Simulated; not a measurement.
**CH₅FGeN radical: one molecule under many settings**

Aim: run CH₅FGeN radical under a spread of inputs, and see what each costs and gives.

Method: the settings change from run to run; program: unnamed code, Gaussian basis.

### 1 The relaxed structure

The structure was relaxed beforehand with PBE0-D4 in a triple-zeta def2 set.

SMILES `C[NH][GeH][F]`, 9 atoms, charge 0, spin multiplicity 2.

Atoms are counted from 1 here; the program's logs count them from 0.

Bond lengths: C1–N2 1.446 Å, C1–H5 1.097 Å, C1–H6 1.093 Å, C1–H7 1.094 Å, N2–Ge3 1.833 Å, N2–H8 1.011 Å, Ge3–F4 1.753 Å, Ge3–H9 1.568 Å. Angles: N2–C1–H5 114.0°, N2–C1–H6 109.8°, N2–C1–H7 110.0°, H5–C1–H6 107.8°, H5–C1–H7 107.9°, H6–C1–H7 107.1°, C1–N2–Ge3 122.0°, C1–N2–H8 113.4°, Ge3–N2–H8 114.8°, N2–Ge3–F4 101.9°, N2–Ge3–H9 106.2°, F4–Ge3–H9 106.7°.

### 2 wPBEh/x2c-TZVPPall

Options: relativity set to scalar, the search for lower states set to light.

Input file in.yaml:

```yaml
crystal:
  periodic: [false, false, false]
  atoms:
    - {symbol: C, position_ang: [-0.507159, 0.839983, -0.796502]}
    - {symbol: N, position_ang: [0.182606, -0.356471, -0.366463]}
    - {symbol: Ge, position_ang: [0.159694, -0.915765, 1.378923]}
    - {symbol: F, position_ang: [1.272355, -2.269400, 1.340204]}
    - {symbol: H, position_ang: [-1.567516, 0.684482, -1.028684]}
    - {symbol: H, position_ang: [-0.444899, 1.603261, -0.016620]}
    - {symbol: H, position_ang: [-0.023751, 1.251692, -1.687724]}
    - {symbol: H, position_ang: [0.160817, -1.100362, -1.050598]}
    - {symbol: H, position_ang: [0.856252, 0.216380, 2.210265]}
basis:
  gaussian: {orbitals: x2c-TZVPPall}
magnetization: {spin_polarized: true, initial_magnetization: 1}
hamiltonian: {xc: {name: wPBEh}, pseudopotentials: {relativity: scalar}}
scf: {lower_state_search: light}
output: {forces: true}
```

Launch:

```
> dft run in.yaml --threads 4 --pin off --events-out ev --progress --plain --max-ram 10444MiB
```

The log of the run:

```text
Functional definition: wPBEh
  name "wPBEh"
  cite "Heyd, Scuseria & Ernzerhof, J. Chem. Phys. 118, 8207 (2003) doi:10.1063/1.1564060"
  cite "Krukau, Vydrov, Izmaylov & Scuseria, J. Chem. Phys. 125, 224106 (2006) doi:10.1063/1.2404663"
  cite "Heyd & Scuseria, J. Chem. Phys. 120, 7274 (2004) doi:10.1063/1.1668634"
  cite "Ernzerhof & Perdew, J. Chem. Phys. 109, 3313 (1998) doi:10.1063/1.476928"
  cite "Perdew, Burke & Ernzerhof, Phys. Rev. Lett. 77, 3865 (1996) doi:10.1103/PhysRevLett.77.3865"
  parent pbe
  parameter a = 0.25
  parameter omega = 0.11/bohr
  exchange = wpbe_x - a*pbe_x_sr(omega) + a*exact_x_sr(omega)
  correlation = pbe_c
1208 factors; their error is unknown
101 factors; integrals over basis functions are off by at most 3.8e-7 eV
mean field evaluation 1: about -62420.3580 eV, gradient 5.1e1 eV
mean field evaluation 2: about -62385.6691 eV, gradient 9.6e1 eV
mean field evaluation 4: about -62430.1732 eV, gradient 9.6e0 eV
mean field evaluation 8: about -62430.4708 eV, gradient 2.9e-1 eV
mean field evaluation 16: about -62430.6208 eV, gradient 4.1e-3 eV
mean field -62430.62081851 eV, -2294.2829980855 hartree, gradient 5.4e-5 eV, S^2 0.755547; 0 other end points of the search recorded, 0 dependent functions left out
the calculation of the forces begins
reference -62430.62085772 eV, -2294.2829995265 hartree; 30, 29 occupied and 181, 182 virtual orbitals, 1208 factors
Total energy: -62430.62085772 eV, -2294.2829995265 hartree
Relativity: scalar
Atom 0 at    -0.507159     0.839983    -0.796502 Å, force    -0.026170     0.019789     0.017992 eV/Å
Atom 1 at     0.182606    -0.356471    -0.366463 Å, force     0.034989     0.021697    -0.125832 eV/Å
Atom 2 at     0.159694    -0.915765     1.378923 Å, force    -0.165966     0.070949     0.110389 eV/Å
Atom 3 at     1.272355    -2.269400     1.340204 Å, force     0.105124    -0.088791    -0.012377 eV/Å
Atom 4 at    -1.567516     0.684482    -1.028684 Å, force     0.038278     0.007373    -0.000252 eV/Å
Atom 5 at    -0.444899     1.603261    -0.016620 Å, force    -0.001355    -0.026047    -0.024413 eV/Å
Atom 6 at    -0.023751     1.251692    -1.687724 Å, force    -0.014759    -0.015680     0.024331 eV/Å
Atom 7 at     0.160817    -1.100362    -1.050598 Å, force     0.002221     0.019856     0.035654 eV/Å
Atom 8 at     0.856252     0.216380     2.210265 Å, force     0.027637    -0.009146    -0.025491 eV/Å
Dipole moment:    -0.398666     0.397569    -0.298423 e Å
```

It took 3.5 s on 4 threads of Intel Xeon 6975P-C, shared host; peak memory 0.73 GiB.

Largest force 0.212 eV/Å, dipole 3.06 D, ⟨S²⟩ 0.756.

### 3 r2SCAN0/def2-TZVP

This run has restricted open-shell orbitals, atoms shaken by 0.08 Å, D3(BJ) dispersion, high accuracy.

Input file in.yaml:

```yaml
crystal:
  periodic: [false, false, false]
  atoms:
    - {symbol: C, position_ang: [-0.657021, 0.823822, -0.819850]}
    - {symbol: N, position_ang: [0.241555, -0.315421, -0.406078]}
    - {symbol: Ge, position_ang: [0.121601, -0.990850, 1.350849]}
    - {symbol: F, position_ang: [1.178201, -2.345486, 1.253067]}
    - {symbol: H, position_ang: [-1.440454, 0.606756, -0.824855]}
    - {symbol: H, position_ang: [-0.422032, 1.588194, 0.041154]}
    - {symbol: H, position_ang: [0.007973, 1.311341, -1.557708]}
    - {symbol: H, position_ang: [0.125786, -1.045604, -1.179760]}
    - {symbol: H, position_ang: [0.877729, 0.133062, 2.148985]}
basis:
  gaussian: {orbitals: def2-TZVP}
magnetization: {spin_polarized: false, initial_magnetization: 1}
hamiltonian: {xc: {name: r2SCAN0}, dispersion: d3bj}
accuracy: high
```

Launched as before.

The log of the run:

```text
Warning: the engine holds no damping parameters fitted to this dispersion correction and functional, so the run takes those fitted to r2scan0 beside the three-body term, which d3bj leaves out (hamiltonian.dispersion, under Limitations)
Functional definition: r2SCAN0
  name "r2SCAN0"
  cite "Bursch, Neugebauer, Ehlert & Grimme, J. Chem. Phys. 156, 134105 (2022) doi:10.1063/5.0086040"
  cite "Furness, Kaplan, Ning, Perdew & Sun, J. Phys. Chem. Lett. 11, 8208 (2020) doi:10.1021/acs.jpclett.0c02405"
  cite "Furness, Kaplan, Ning, Perdew & Sun, J. Phys. Chem. Lett. 11, 9248 (2020) doi:10.1021/acs.jpclett.0c03077"
  parent r2scan
  parameter a = 0.25
  parameter k0 = 0.174
  parameter k1 = 0.065
  parameter a1 = 4.9479
  exchange = (1 - a)*r2scan_x(k0 = k0, k1 = k1, a1 = a1) + a*exact_x
  correlation = r2scan_c
3035 factors; integrals over basis functions are off by at most 5.2e-9 eV
mean field evaluation 1: about -61830.0536 eV, gradient 6.6e1 eV
mean field evaluation 2: about -61830.0943 eV, gradient 6.6e1 eV
mean field evaluation 4: about -61837.1618 eV, gradient 2.6e1 eV
mean field evaluation 8: about -61838.8361 eV, gradient 1.1e0 eV
mean field evaluation 16: about -61838.8421 eV, gradient 1.8e-3 eV
mean field evaluation 32: about -61838.5659 eV, gradient 6.2e0 eV
mean field -61838.84205303 eV, -2272.5355295762 hartree, gradient 8.6e-8 eV, S^2 0.750000; 1 other end points of the search recorded, 0 dependent functions left out
reference -61838.84205502 eV, -2272.5355296493 hartree; 30, 29 occupied and 141, 142 virtual orbitals, 3035 factors
Total energy: -61838.89153943 eV, -2272.5373481679 hartree
```

Wall time 8.5 s (4 threads of Intel Xeon 6975P-C, shared host); peak memory 1.1 GiB.

### 4 SVWN5/cc-pVTZ-DK

This run has atoms shaken by 0.15 Å.

Input file in.yaml:

```yaml
crystal:
  periodic: [false, false, false]
  atoms:
    - {symbol: C, position_ang: [-0.241650, 0.633008, -0.589694]}
    - {symbol: N, position_ang: [0.153104, -0.316832, -0.450066]}
    - {symbol: Ge, position_ang: [0.072473, -1.021667, 1.310176]}
    - {symbol: F, position_ang: [1.487781, -1.945132, 1.442911]}
    - {symbol: H, position_ang: [-1.656208, 0.625124, -1.259812]}
    - {symbol: H, position_ang: [-0.303390, 1.517631, -0.091957]}
    - {symbol: H, position_ang: [-0.332911, 0.975745, -1.688959]}
    - {symbol: H, position_ang: [-0.077907, -1.109736, -1.106263]}
    - {symbol: H, position_ang: [0.849098, 0.070345, 2.121665]}
basis:
  gaussian: {orbitals: cc-pVTZ-DK}
magnetization: {spin_polarized: true, initial_magnetization: 1}
hamiltonian: {xc: {name: SVWN5}}
```

Same command.

The log of the run:

```text
Functional definition: SVWN5
  name "SVWN5"
  cite "Dirac, Proc. Camb. Phil. Soc. 26, 376 (1930) doi:10.1017/S0305004100016108"
  cite "Slater, Phys. Rev. 81, 385 (1951) doi:10.1103/PhysRev.81.385"
  cite "Vosko, Wilk & Nusair, Can. J. Phys. 58, 1200 (1980) doi:10.1139/p80-159"
  exchange = slater_x
  correlation = vwn5_c
1162 factors; their error is unknown
mean field evaluation 1: about -62282.9250 eV, gradient 7.9e1 eV
mean field evaluation 2: about -62144.1026 eV, gradient 1.6e2 eV
mean field evaluation 4: about -62299.2450 eV, gradient 4.0e1 eV
mean field evaluation 8: about -62306.6256 eV, gradient 8.1e-1 eV
mean field evaluation 16: about -62306.6067 eV, gradient 3.3e-3 eV
mean field -62306.60667504 eV, -2289.7255623728 hartree, gradient 2.0e-5 eV, S^2 0.754420; 1 other end points of the search recorded, 0 dependent functions left out
reference -62306.60671161 eV, -2289.7255637168 hartree; 30, 29 occupied and 173, 174 virtual orbitals, 1162 factors
Total energy: -62306.60671161 eV, -2289.7255637168 hartree
Relativity: scalar
```

Wall time 1.3 s (4 threads of Intel Xeon 6975P-C, shared host); peak memory 0.29 GiB.

⟨S²⟩ 0.754.

### 5 r2SCAN/ANO-RCC-VTZP

Set apart from the defaults: charge +1, multiplicity 1, unrestricted orbitals, coordinates scaled by 0.92, D3(BJ) dispersion.

Input file in.yaml:

```yaml
crystal:
  periodic: [false, false, false]
  atoms:
    - {symbol: C, position_ang: [-0.466586, 0.772784, -0.732782]}
    - {symbol: N, position_ang: [0.167998, -0.327953, -0.337146]}
    - {symbol: Ge, position_ang: [0.146919, -0.842504, 1.268609]}
    - {symbol: F, position_ang: [1.170567, -2.087848, 1.232987]}
    - {symbol: H, position_ang: [-1.442115, 0.629723, -0.946389]}
    - {symbol: H, position_ang: [-0.409307, 1.475000, -0.015290]}
    - {symbol: H, position_ang: [-0.021851, 1.151557, -1.552706]}
    - {symbol: H, position_ang: [0.147952, -1.012333, -0.966550]}
    - {symbol: H, position_ang: [0.787752, 0.199069, 2.033444]}
basis:
  gaussian: {orbitals: ANO-RCC-VTZP}
total_charge: 1
magnetization: {spin_polarized: true, initial_magnetization: 0}
hamiltonian: {xc: {name: r2SCAN}, dispersion: d3bj}
```

The command is unchanged.

The log of the run:

```text
Warning: the engine holds no damping parameters fitted to this dispersion correction and functional, so the run takes those fitted to r2scan beside the three-body term, which d3bj leaves out (hamiltonian.dispersion, under Limitations)
Functional definition: r2SCAN
  name "r2SCAN"
  cite "Furness, Kaplan, Ning, Perdew & Sun, J. Phys. Chem. Lett. 11, 8208 (2020) doi:10.1021/acs.jpclett.0c02405"
  cite "Furness, Kaplan, Ning, Perdew & Sun, J. Phys. Chem. Lett. 11, 9248 (2020) doi:10.1021/acs.jpclett.0c03077"
  parent r2scan
  parameter k0 = 0.174
  parameter k1 = 0.065
  parameter a1 = 4.9479
  exchange = r2scan_x(k0 = k0, k1 = k1, a1 = a1)
  correlation = r2scan_c
1403 factors; their error is unknown
mean field evaluation 1: about -62404.6995 eV, gradient 8.5e1 eV
mean field evaluation 2: about -62313.4257 eV, gradient 1.6e2 eV
mean field evaluation 4: about -62428.7848 eV, gradient 2.3e1 eV
mean field evaluation 8: about -62430.9741 eV, gradient 3.4e-1 eV
mean field evaluation 16: about -62430.9483 eV, gradient 3.4e-4 eV
mean field -62430.94830494 eV, -2294.2950329900 hartree, gradient 1.3e-5 eV, S^2 0.000000; 1 other end points of the search recorded, 0 dependent functions left out
reference -62430.94832810 eV, -2294.2950338410 hartree; 29, 29 occupied and 174, 174 virtual orbitals, 1403 factors
Total energy: -62430.99132434 eV, -2294.2966139237 hartree
Relativity: scalar
```

It took 7 s on 4 threads of Intel Xeon 6975P-C, shared host; peak memory 0.48 GiB.

⟨S²⟩ 0.000.

[end of part 1 of 2]
